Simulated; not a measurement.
# C5H4ClN: single points with varied inputs

Aim: run C5H4ClN under a spread of inputs, and see what each costs and gives.

Program: an electronic-structure code, Gaussian basis. Level of theory: the settings change from run to run. These are calculated values, not measurements.

## (1) The molecule

The geometry comes from an earlier relaxation with PBE0-D4 in a triple-zeta def2 set; it is a stationary point, not always the lowest conformer.

SMILES `Clc1ccccn1`, 11 atoms, charge 0, spin multiplicity 1.

Atoms are counted from 1 here; the program's logs count them from 0.

Bond lengths: Cl1–C2 1.732 Å, C2–C3 1.390 Å, C2–N7 1.312 Å, C3–C4 1.382 Å, C3–H8 1.081 Å, C4–C5 1.387 Å, C4–H9 1.084 Å, C5–C6 1.384 Å, C5–H10 1.083 Å, C6–N7 1.331 Å, C6–H11 1.086 Å. Angles: Cl1–C2–C3 118.5°, Cl1–C2–N7 116.8°, C3–C2–N7 124.7°, C2–C3–C4 117.3°, C2–C3–H8 120.6°, C4–C3–H8 122.2°, C3–C4–C5 119.2°, C3–C4–H9 120.0°, C5–C4–H9 120.8°, C4–C5–C6 118.1°, C4–C5–H10 121.4°, C6–C5–H10 120.5°, C5–C6–N7 123.4°, C5–C6–H11 120.8°, N7–C6–H11 115.8°, C2–N7–C6 117.3°.

## (2) rPW86-PBE/pcseg-2

This run has density fitting with def2-universal-jkfit, D3(BJ) dispersion, the search for lower states set to off.

File in.yaml:

```yaml
crystal:
  periodic: [false, false, false]
  atoms:
    - {symbol: Cl, position_ang: [-0.975137, -2.862546, -0.721884]}
    - {symbol: C, position_ang: [-0.416069, -1.251525, -0.419129]}
    - {symbol: C, position_ang: [-0.334280, -0.814925, 0.897727]}
    - {symbol: C, position_ang: [0.114899, 0.474512, 1.110122]}
    - {symbol: C, position_ang: [0.457489, 1.260000, 0.018916]}
    - {symbol: C, position_ang: [0.332494, 0.711053, -1.245096]}
    - {symbol: N, position_ang: [-0.098377, -0.528628, -1.466550]}
    - {symbol: H, position_ang: [-0.614126, -1.468814, 1.712380]}
    - {symbol: H, position_ang: [0.196314, 0.861547, 2.119335]}
    - {symbol: H, position_ang: [0.813415, 2.274780, 0.143762]}
    - {symbol: H, position_ang: [0.588577, 1.287648, -2.128884]}
basis:
  gaussian: {orbitals: pcseg-2, fitting: {mean_field: def2-universal-jkfit}}
hamiltonian: {xc: {name: rPW86-PBE}, dispersion: d3bj}
scf: {lower_state_search: off}
output: {forces: true}
```

Run with:

```sh
$ dft run in.yaml --threads 4 --pin off --events-out ev --progress --plain --max-ram 10444MiB
```

Standard output (excerpt; [...] marks lines left out):

```text
Functional definition: rPW86-PBE
  name "rPW86-PBE"
  cite "Murray, Lee & Langreth, J. Chem. Theory Comput. 5, 2754 (2009) doi:10.1021/ct900365q"
  cite "Perdew, Burke & Ernzerhof, Phys. Rev. Lett. 77, 3865 (1996) doi:10.1103/PhysRevLett.77.3865"
  parent pbe
[...]
652 factors; integrals over basis functions are off by at most 1.0e0 eV
[...]
mean field -19291.19681938 eV, -708.9384070693 hartree, gradient 8.0e-6 eV, S^2 0.000000; 0 other end points of the search recorded, 0 dependent functions left out
[...]
reference -19291.19693961 eV, -708.9384114876 hartree; 29, 29 occupied and 241, 241 virtual orbitals, 652 factors
Total energy: -19291.52165473 eV, -708.9503445484 hartree
Atom 0 at    -0.975137    -2.862546    -0.721884 Å, force    -0.244863    -0.704555    -0.126089 eV/Å
Atom 1 at    -0.416069    -1.251525    -0.419129 Å, force    -0.046809    -0.102935     0.179343 eV/Å
Atom 2 at    -0.334280    -0.814925     0.897727 Å, force    -0.096042    -0.215331     0.336925 eV/Å
Atom 3 at     0.114899     0.474512     1.110122 Å, force     0.040068     0.180740     0.437559 eV/Å
Atom 4 at     0.457489     1.260000     0.018916 Å, force     0.139371     0.400906     0.068079 eV/Å
Atom 5 at     0.332494     0.711053    -1.245096 Å, force     0.192497     0.479680    -0.369628 eV/Å
Atom 6 at    -0.098377    -0.528628    -1.466550 Å, force    -0.032258    -0.190189    -0.636406 eV/Å
Atom 7 at    -0.614126    -1.468814     1.712380 Å, force    -0.023005    -0.049806     0.090237 eV/Å
Atom 8 at     0.196314     0.861547     2.119335 Å, force     0.007236     0.034124     0.089159 eV/Å
Atom 9 at     0.813415     2.274780     0.143762 Å, force     0.033529     0.096041     0.013399 eV/Å
Atom 10 at     0.588577     1.287648    -2.128884 Å, force     0.030276     0.071325    -0.082577 eV/Å
Dipole moment:     0.138580     0.460387     0.461825 e Å
Checks for a lower state left out: stability, starts, cluster_reference, orbital_swaps, neighbouring_geometries, increment
```

Wall time 6 s (4 threads of Arm Neoverse N1, shared host); peak memory 0.39 GiB.

Largest force 0.756 eV/Å, dipole 3.20 D.

## (3) rPW86-PBE/def2-TZVP

This run has coordinates scaled by 1.05, D3(BJ) dispersion.

File in.yaml:

```yaml
crystal:
  periodic: [false, false, false]
  atoms:
    - {symbol: Cl, position_ang: [-1.023894, -3.005673, -0.757979]}
    - {symbol: C, position_ang: [-0.436872, -1.314102, -0.440086]}
    - {symbol: C, position_ang: [-0.350994, -0.855671, 0.942614]}
    - {symbol: C, position_ang: [0.120644, 0.498237, 1.165628]}
    - {symbol: C, position_ang: [0.480363, 1.323000, 0.019862]}
    - {symbol: C, position_ang: [0.349119, 0.746606, -1.307350]}
    - {symbol: N, position_ang: [-0.103296, -0.555060, -1.539877]}
    - {symbol: H, position_ang: [-0.644832, -1.542255, 1.797999]}
    - {symbol: H, position_ang: [0.206130, 0.904624, 2.225302]}
    - {symbol: H, position_ang: [0.854086, 2.388519, 0.150950]}
    - {symbol: H, position_ang: [0.618006, 1.352031, -2.235328]}
basis:
  gaussian: {orbitals: def2-TZVP}
hamiltonian: {xc: {name: rPW86-PBE}, dispersion: d3bj}
output: {forces: true}
```

The command is unchanged.

Standard output (excerpt; [...] marks lines left out):

```text
Functional definition: rPW86-PBE
  name "rPW86-PBE"
  cite "Murray, Lee & Langreth, J. Chem. Theory Comput. 5, 2754 (2009) doi:10.1021/ct900365q"
  cite "Perdew, Burke & Ernzerhof, Phys. Rev. Lett. 77, 3865 (1996) doi:10.1103/PhysRevLett.77.3865"
  parent pbe
[...]
1487 factors; their error is unknown
[...]
mean field -19290.16836068 eV, -708.9006119094 hartree, gradient 2.4e-5 eV, S^2 0.000000; 0 other end points of the search recorded, 0 dependent functions left out
[...]
reference -19290.16847181 eV, -708.9006159931 hartree; 29, 29 occupied and 218, 218 virtual orbitals, 1487 factors
Total energy: -19290.48292231 eV, -708.9121718359 hartree
Atom 0 at    -1.023894    -3.005673    -0.757979 Å, force     0.429360     1.231969     0.198996 eV/Å
Atom 1 at    -0.436872    -1.314102    -0.440086 Å, force     0.493392     1.401805     0.143154 eV/Å
Atom 2 at    -0.350994    -0.855671     0.942614 Å, force     0.206314     0.468015    -0.688492 eV/Å
Atom 3 at     0.120644     0.498237     1.165628 Å, force    -0.072367    -0.336926    -0.849751 eV/Å
Atom 4 at     0.480363     1.323000     0.019862 Å, force    -0.312031    -0.895068    -0.147529 eV/Å
Atom 5 at     0.349119     0.746606    -1.307350 Å, force    -0.200890    -0.428831     0.842580 eV/Å
Atom 6 at    -0.103296    -0.555060    -1.539877 Å, force     0.062910     0.493402     2.008542 eV/Å
Atom 7 at    -0.644832    -1.542255     1.797999 Å, force     0.396746     0.928190    -1.149162 eV/Å
Atom 8 at     0.206130     0.904624     2.225302 Å, force    -0.118290    -0.556182    -1.426338 eV/Å
Atom 9 at     0.854086     2.388519     0.150950 Å, force    -0.502162    -1.429279    -0.161774 eV/Å
Atom 10 at     0.618006     1.352031    -2.235328 Å, force    -0.382983    -0.877094     1.229775 eV/Å
Dipole moment:     0.148086     0.488163     0.469409 e Å
```

Wall time 11 s (4 threads of Arm Neoverse N1, shared host); peak memory 0.39 GiB.

Largest force 2.069 eV/Å, dipole 3.33 D.

## (4) CAM-B3LYP/cc-pVTZ

This run has D3(BJ) with three-body dispersion, the search for lower states set to off.

File in.yaml:

```yaml
crystal:
  periodic: [false, false, false]
  atoms:
    - {symbol: Cl, position_ang: [-0.975137, -2.862546, -0.721884]}
    - {symbol: C, position_ang: [-0.416069, -1.251525, -0.419129]}
    - {symbol: C, position_ang: [-0.334280, -0.814925, 0.897727]}
    - {symbol: C, position_ang: [0.114899, 0.474512, 1.110122]}
    - {symbol: C, position_ang: [0.457489, 1.260000, 0.018916]}
    - {symbol: C, position_ang: [0.332494, 0.711053, -1.245096]}
    - {symbol: N, position_ang: [-0.098377, -0.528628, -1.466550]}
    - {symbol: H, position_ang: [-0.614126, -1.468814, 1.712380]}
    - {symbol: H, position_ang: [0.196314, 0.861547, 2.119335]}
    - {symbol: H, position_ang: [0.813415, 2.274780, 0.143762]}
    - {symbol: H, position_ang: [0.588577, 1.287648, -2.128884]}
basis:
  gaussian: {orbitals: cc-pVTZ}
hamiltonian: {xc: {name: CAM-B3LYP}, dispersion: d3bjatm}
scf: {lower_state_search: off}
```

The command is unchanged.

Standard output (excerpt; [...] marks lines left out):

```text
Functional definition: CAM-B3LYP
  name "CAM-B3LYP"
  cite "Yanai, Tew & Handy, Chem. Phys. Lett. 393, 51 (2004) doi:10.1016/j.cplett.2004.06.011"
  cite "Iikura, Tsuneda, Yanai & Hirao, J. Chem. Phys. 115, 3540 (2001) doi:10.1063/1.1383587"
  cite "Becke, Phys. Rev. A 38, 3098 (1988) doi:10.1103/PhysRevA.38.3098"
  cite "Lee, Yang & Parr, Phys. Rev. B 37, 785 (1988) doi:10.1103/PhysRevB.37.785"
  cite "Vosko, Wilk & Nusair, Can. J. Phys. 58, 1200 (1980) doi:10.1139/p80-159"
[...]
  # Exact exchange under (alpha + beta erf(omega r))/r, Becke's under what is left of 1/r.
[...]
1523 factors; their error is unknown
360 factors; integrals over basis functions are off by at most 1.3e-5 eV
[...]
mean field -19262.13148948 eV, -707.8702758966 hartree, gradient 6.7e-6 eV, S^2 0.000000; 0 other end points of the search recorded, 0 dependent functions left out
reference -19262.13161685 eV, -707.8702805773 hartree; 29, 29 occupied and 241, 241 virtual orbitals, 1523 factors
Total energy: -19262.38415892 eV, -707.8795613273 hartree
Checks for a lower state left out: stability, starts, cluster_reference, orbital_swaps, neighbouring_geometries, increment
```

Wall time 5.5 s (4 threads of Arm Neoverse N1, shared host); peak memory 0.72 GiB.

## (5) B3LYP5/cc-pVDZ

This run has atoms shaken by 0.03 Å, relativity set to scalar.

File in.yaml:

```yaml
crystal:
  periodic: [false, false, false]
  atoms:
    - {symbol: Cl, position_ang: [-0.979850, -2.833467, -0.695118]}
    - {symbol: C, position_ang: [-0.457849, -1.270479, -0.439349]}
    - {symbol: C, position_ang: [-0.315988, -0.792017, 0.880438]}
    - {symbol: C, position_ang: [0.091999, 0.471989, 1.103568]}
    - {symbol: C, position_ang: [0.447458, 1.225708, -0.010305]}
    - {symbol: C, position_ang: [0.319292, 0.700406, -1.276939]}
    - {symbol: N, position_ang: [-0.080228, -0.529063, -1.464960]}
    - {symbol: H, position_ang: [-0.597108, -1.440803, 1.738049]}
    - {symbol: H, position_ang: [0.193002, 0.848213, 2.116170]}
    - {symbol: H, position_ang: [0.794818, 2.267599, 0.120776]}
    - {symbol: H, position_ang: [0.592743, 1.285774, -2.095871]}
basis:
  gaussian: {orbitals: cc-pVDZ}
hamiltonian: {xc: {name: B3LYP5}, pseudopotentials: {relativity: scalar}}
output: {forces: true}
```

Same command.

Standard output (excerpt; [...] marks lines left out):

```text
Functional definition: B3LYP5
  name "B3LYP5"
  cite "Stephens, Devlin, Chabalowski & Frisch, J. Phys. Chem. 98, 11623 (1994) doi:10.1021/j100096a001"
  cite "Becke, Phys. Rev. A 38, 3098 (1988) doi:10.1103/PhysRevA.38.3098"
  cite "Lee, Yang & Parr, Phys. Rev. B 37, 785 (1988) doi:10.1103/PhysRevB.37.785"
  cite "Vosko, Wilk & Nusair, Can. J. Phys. 58, 1200 (1980) doi:10.1139/p80-159"
[...]
1162 factors; integrals over basis functions are off by at most 1.0e-3 eV
[...]
mean field -19293.69504491 eV, -709.0302151643 hartree, gradient 4.8e-5 eV, S^2 0.000000; 0 other end points of the search recorded, 0 dependent functions left out
[...]
reference -19293.69527142 eV, -709.0302234884 hartree; 29, 29 occupied and 93, 93 virtual orbitals, 1162 factors
Total energy: -19293.69527142 eV, -709.0302234884 hartree
Relativity: scalar
[...]
Atom 1 at    -0.457849    -1.270479    -0.439349 Å, force     1.509564     2.515481     1.022308 eV/Å
Atom 2 at    -0.315988    -0.792017     0.880438 Å, force    -1.484306    -2.702373     0.694850 eV/Å
Atom 3 at     0.091999     0.471989     1.103568 Å, force     0.855430     1.299514    -0.101769 eV/Å
Atom 4 at     0.447458     1.225708    -0.010305 Å, force     0.263044     1.953512     0.699936 eV/Å
Atom 5 at     0.319292     0.700406    -1.276939 Å, force     0.191932     0.031893     1.981407 eV/Å
Atom 6 at    -0.080228    -0.529063    -1.464960 Å, force    -1.058840    -1.906913    -1.487513 eV/Å
Atom 7 at    -0.597108    -1.440803     1.738049 Å, force     0.132637     0.241313    -0.551204 eV/Å
Atom 8 at     0.193002     0.848213     2.116170 Å, force     0.009006     0.189082     0.179836 eV/Å
Atom 9 at     0.794818     2.267599     0.120776 Å, force    -0.094782    -0.389713    -0.092196 eV/Å
Atom 10 at     0.592743     1.285774    -2.095871 Å, force     0.465493     0.932270    -1.824196 eV/Å
Dipole moment:     0.103455     0.368829     0.404644 e Å
```

Run time: 3.6 s. Hardware: 4 threads of Arm Neoverse N1, shared host; peak memory 0.27 GiB.

Largest force 3.161 eV/Å, dipole 2.68 D.

## (6) wB97/6-31G

Set apart from the defaults: charge -1, multiplicity 2, coordinates scaled by 1.25, high accuracy.

File in.yaml:

```yaml
crystal:
  periodic: [false, false, false]
  atoms:
    - {symbol: Cl, position_ang: [-1.218921, -3.578183, -0.902355]}
    - {symbol: C, position_ang: [-0.520086, -1.564407, -0.523911]}
    - {symbol: C, position_ang: [-0.417850, -1.018657, 1.122159]}
    - {symbol: C, position_ang: [0.143624, 0.593139, 1.387653]}
    - {symbol: C, position_ang: [0.571861, 1.575000, 0.023645]}
    - {symbol: C, position_ang: [0.415618, 0.888816, -1.556369]}
    - {symbol: N, position_ang: [-0.122971, -0.660785, -1.833187]}
    - {symbol: H, position_ang: [-0.767657, -1.836018, 2.140475]}
    - {symbol: H, position_ang: [0.245393, 1.076934, 2.649169]}
    - {symbol: H, position_ang: [1.016769, 2.843475, 0.179702]}
    - {symbol: H, position_ang: [0.735721, 1.609560, -2.661105]}
basis:
  gaussian: {orbitals: 6-31G}
total_charge: -1
magnetization: {spin_polarized: true, initial_magnetization: 1}
hamiltonian: {xc: {name: wB97}}
accuracy: high
output: {forces: true}
```

The command is unchanged.

Standard output (excerpt; [...] marks lines left out):

```text
Functional definition: wB97
  name "wB97"
  cite "Chai & Head-Gordon, J. Chem. Phys. 128, 084106 (2008) doi:10.1063/1.2834918"
  cite "Becke, J. Chem. Phys. 107, 8554 (1997) doi:10.1063/1.475007"
[...]
  # The coefficients of nought are those of the uniform gas.
[...]
      + integral(e_c_pw_opposite_spin*poly(b97_u_opposite, 1, cos1, cos2, cos3, cos4))
1961 factors; integrals over basis functions are off by at most 4.3e-9 eV
656 factors; integrals over basis functions are off by at most 2.4e-9 eV
[...]
mean field -19244.99447871 eV, -707.2405023668 hartree, gradient 2.7e-8 eV, S^2 1.673963; 5 other end points of the search recorded, 0 dependent functions left out
[...]
reference -19244.99447787 eV, -707.2405023358 hartree; 30, 29 occupied and 45, 46 virtual orbitals, 1961 factors
Total energy: -19244.99447787 eV, -707.2405023358 hartree
[...]
Atom 1 at    -0.520086    -1.564407    -0.523911 Å, force     2.023636     5.826575     1.067403 eV/Å
Atom 2 at    -0.417850    -1.018657     1.122159 Å, force     0.964261     2.471324    -1.421527 eV/Å
Atom 3 at     0.143624     0.593139     1.387653 Å, force    -0.280394    -1.053107    -1.702183 eV/Å
Atom 4 at     0.571861     1.575000     0.023645 Å, force    -0.724832    -2.100897    -0.475302 eV/Å
Atom 5 at     0.415618     0.888816    -1.556369 Å, force    -0.320084    -0.575958     2.020595 eV/Å
Atom 6 at    -0.122971    -0.660785    -1.833187 Å, force     0.666056     2.711898     5.379960 eV/Å
Atom 7 at    -0.767657    -1.836018     2.140475 Å, force     1.282373     3.007774    -3.661679 eV/Å
Atom 8 at     0.245393     1.076934     2.649169 Å, force    -0.295381    -1.531422    -4.466276 eV/Å
Atom 9 at     1.016769     2.843475     0.179702 Å, force    -1.588583    -4.518641    -0.491056 eV/Å
Atom 10 at     0.735721     1.609560    -2.661105 Å, force    -1.110753    -2.481490     3.957891 eV/Å
Dipole moment:     0.422788     1.286366     0.660175 e Å
```

Run time: 1.7 min. Hardware: 4 threads of Arm Neoverse N1, shared host; peak memory 0.88 GiB.

Largest force 6.260 eV/Å, ⟨S²⟩ 1.674. The spin excess of 0.92 shows a contaminated determinant.

## (7) wPBEh/6-31++G**

Options: unrestricted orbitals, a grid of angular degree 11.

File in.yaml:

```yaml
crystal:
  periodic: [false, false, false]
  atoms:
    - {symbol: Cl, position_ang: [-0.975137, -2.862546, -0.721884]}
    - {symbol: C, position_ang: [-0.416069, -1.251525, -0.419129]}
    - {symbol: C, position_ang: [-0.334280, -0.814925, 0.897727]}
    - {symbol: C, position_ang: [0.114899, 0.474512, 1.110122]}
    - {symbol: C, position_ang: [0.457489, 1.260000, 0.018916]}
    - {symbol: C, position_ang: [0.332494, 0.711053, -1.245096]}
    - {symbol: N, position_ang: [-0.098377, -0.528628, -1.466550]}
    - {symbol: H, position_ang: [-0.614126, -1.468814, 1.712380]}
    - {symbol: H, position_ang: [0.196314, 0.861547, 2.119335]}
    - {symbol: H, position_ang: [0.813415, 2.274780, 0.143762]}
    - {symbol: H, position_ang: [0.588577, 1.287648, -2.128884]}
basis:
  gaussian: {orbitals: "6-31++G**", final_grid: {core_spheres: 5, valence_spheres: 4, degree: 11}}
magnetization: {spin_polarized: true, initial_magnetization: 0}
hamiltonian: {xc: {name: wPBEh}}
output: {forces: true}
```

Launched as before.

Standard output (excerpt; [...] marks lines left out):

```text
Functional definition: wPBEh
  name "wPBEh"
  cite "Heyd, Scuseria & Ernzerhof, J. Chem. Phys. 118, 8207 (2003) doi:10.1063/1.1564060"
  cite "Krukau, Vydrov, Izmaylov & Scuseria, J. Chem. Phys. 125, 224106 (2006) doi:10.1063/1.2404663"
  cite "Heyd & Scuseria, J. Chem. Phys. 120, 7274 (2004) doi:10.1063/1.1668634"
  cite "Ernzerhof & Perdew, J. Chem. Phys. 109, 3313 (1998) doi:10.1063/1.476928"
  cite "Perdew, Burke & Ernzerhof, Phys. Rev. Lett. 77, 3865 (1996) doi:10.1103/PhysRevLett.77.3865"
  parent pbe
[...]
1441 factors; integrals over basis functions are off by at most 1.3e-3 eV
156 factors; integrals over basis functions are off by at most 1.1e-6 eV
[...]
mean field -19251.66527806 eV, -707.4856497213 hartree, gradient 8.7e-5 eV, S^2 0.000000; 0 other end points of the search recorded, 0 dependent functions left out
[...]
Atom 1 at    -0.416069    -1.251525    -0.419129 Å, force    -0.028071    -0.075148     0.023729 eV/Å
Atom 2 at    -0.334280    -0.814925     0.897727 Å, force    -0.040297    -0.089074     0.149554 eV/Å
Atom 3 at     0.114899     0.474512     1.110122 Å, force     0.008235     0.067590     0.284661 eV/Å
Atom 4 at     0.457489     1.260000     0.018916 Å, force     0.069688     0.197348     0.012658 eV/Å
Atom 5 at     0.332494     0.711053    -1.245096 Å, force     0.059446     0.120097    -0.291321 eV/Å
Atom 6 at    -0.098377    -0.528628    -1.466550 Å, force    -0.004082    -0.066875    -0.354470 eV/Å
Atom 7 at    -0.614126    -1.468814     1.712380 Å, force    -0.008758    -0.008486     0.099545 eV/Å
Atom 8 at     0.196314     0.861547     2.119335 Å, force    -0.003314     0.000128     0.060824 eV/Å
Atom 9 at     0.813415     2.274780     0.143762 Å, force     0.031928     0.098373     0.056429 eV/Å
Atom 10 at     0.588577     1.287648    -2.128884 Å, force     0.006460     0.017577    -0.000784 eV/Å
Dipole moment:     0.153687     0.508155     0.496854 e Å
```

Run time: 6.5 s. Hardware: 4 threads of Arm Neoverse N1, shared host; peak memory 0.59 GiB.

Largest force 0.361 eV/Å, dipole 3.49 D, ⟨S²⟩ 0.000.

## (8) PBE-QIDH/STO-3G

Options: atoms shaken by 0.03 Å, a point charge of -1.00 e beside it, high accuracy.

File in.yaml:

```yaml
crystal:
  periodic: [false, false, false]
  atoms:
    - {symbol: Cl, position_ang: [-0.956650, -2.845590, -0.694824]}
    - {symbol: C, position_ang: [-0.360229, -1.238857, -0.398927]}
    - {symbol: C, position_ang: [-0.331485, -0.750682, 0.895417]}
    - {symbol: C, position_ang: [0.168491, 0.460424, 1.095341]}
    - {symbol: C, position_ang: [0.453952, 1.254244, -0.006259]}
    - {symbol: C, position_ang: [0.325467, 0.697825, -1.236348]}
    - {symbol: N, position_ang: [-0.091645, -0.512386, -1.484859]}
    - {symbol: H, position_ang: [-0.595979, -1.515141, 1.744189]}
    - {symbol: H, position_ang: [0.154485, 0.827112, 2.138785]}
    - {symbol: H, position_ang: [0.750642, 2.279289, 0.186220]}
    - {symbol: H, position_ang: [0.540314, 1.331943, -2.117748]}
basis:
  gaussian: {orbitals: STO-3G, point_charges: [{charge: -1.00, position_ang: [4.476, 0.258, -0.649]}]}
hamiltonian: {xc: {name: PBE-QIDH}}
accuracy: high
```

Launched as before.

Standard output (excerpt; [...] marks lines left out):

```text
Functional definition: PBE-QIDH
  name "PBE-QIDH"
  cite "Brémond, Sancho-García, Pérez-Jiménez & Adamo, J. Chem. Phys. 141, 031101 (2014) doi:10.1063/1.4890314"
  cite "Perdew, Burke & Ernzerhof, Phys. Rev. Lett. 77, 3865 (1996) doi:10.1103/PhysRevLett.77.3865"
[...]
940 factors; integrals over basis functions are off by at most 1.7e-8 eV
[...]
mean field -19017.56982372 eV, -698.8828004499 hartree, gradient 5.6e-8 eV, S^2 0.000000; 0 other end points of the search recorded, 0 dependent functions left out
11 core orbitals not correlated: weight in the atoms' cores, before any rotation towards them, 1.000 or more for the frozen orbitals, at most 0.000 for the correlated occupied ones
reference -19017.56982447 eV, -698.8828004774 hartree; 18, 18 occupied and 14, 14 virtual orbitals, 940 factors
second order -11.09192907 eV of doubles, -0.00000000 eV of singles
Total energy: -19021.26713416 eV, -699.0186741024 hartree
```

It took 3.2 s on 4 threads of Arm Neoverse N1, shared host.

(Part 1 of 2 ends here.)
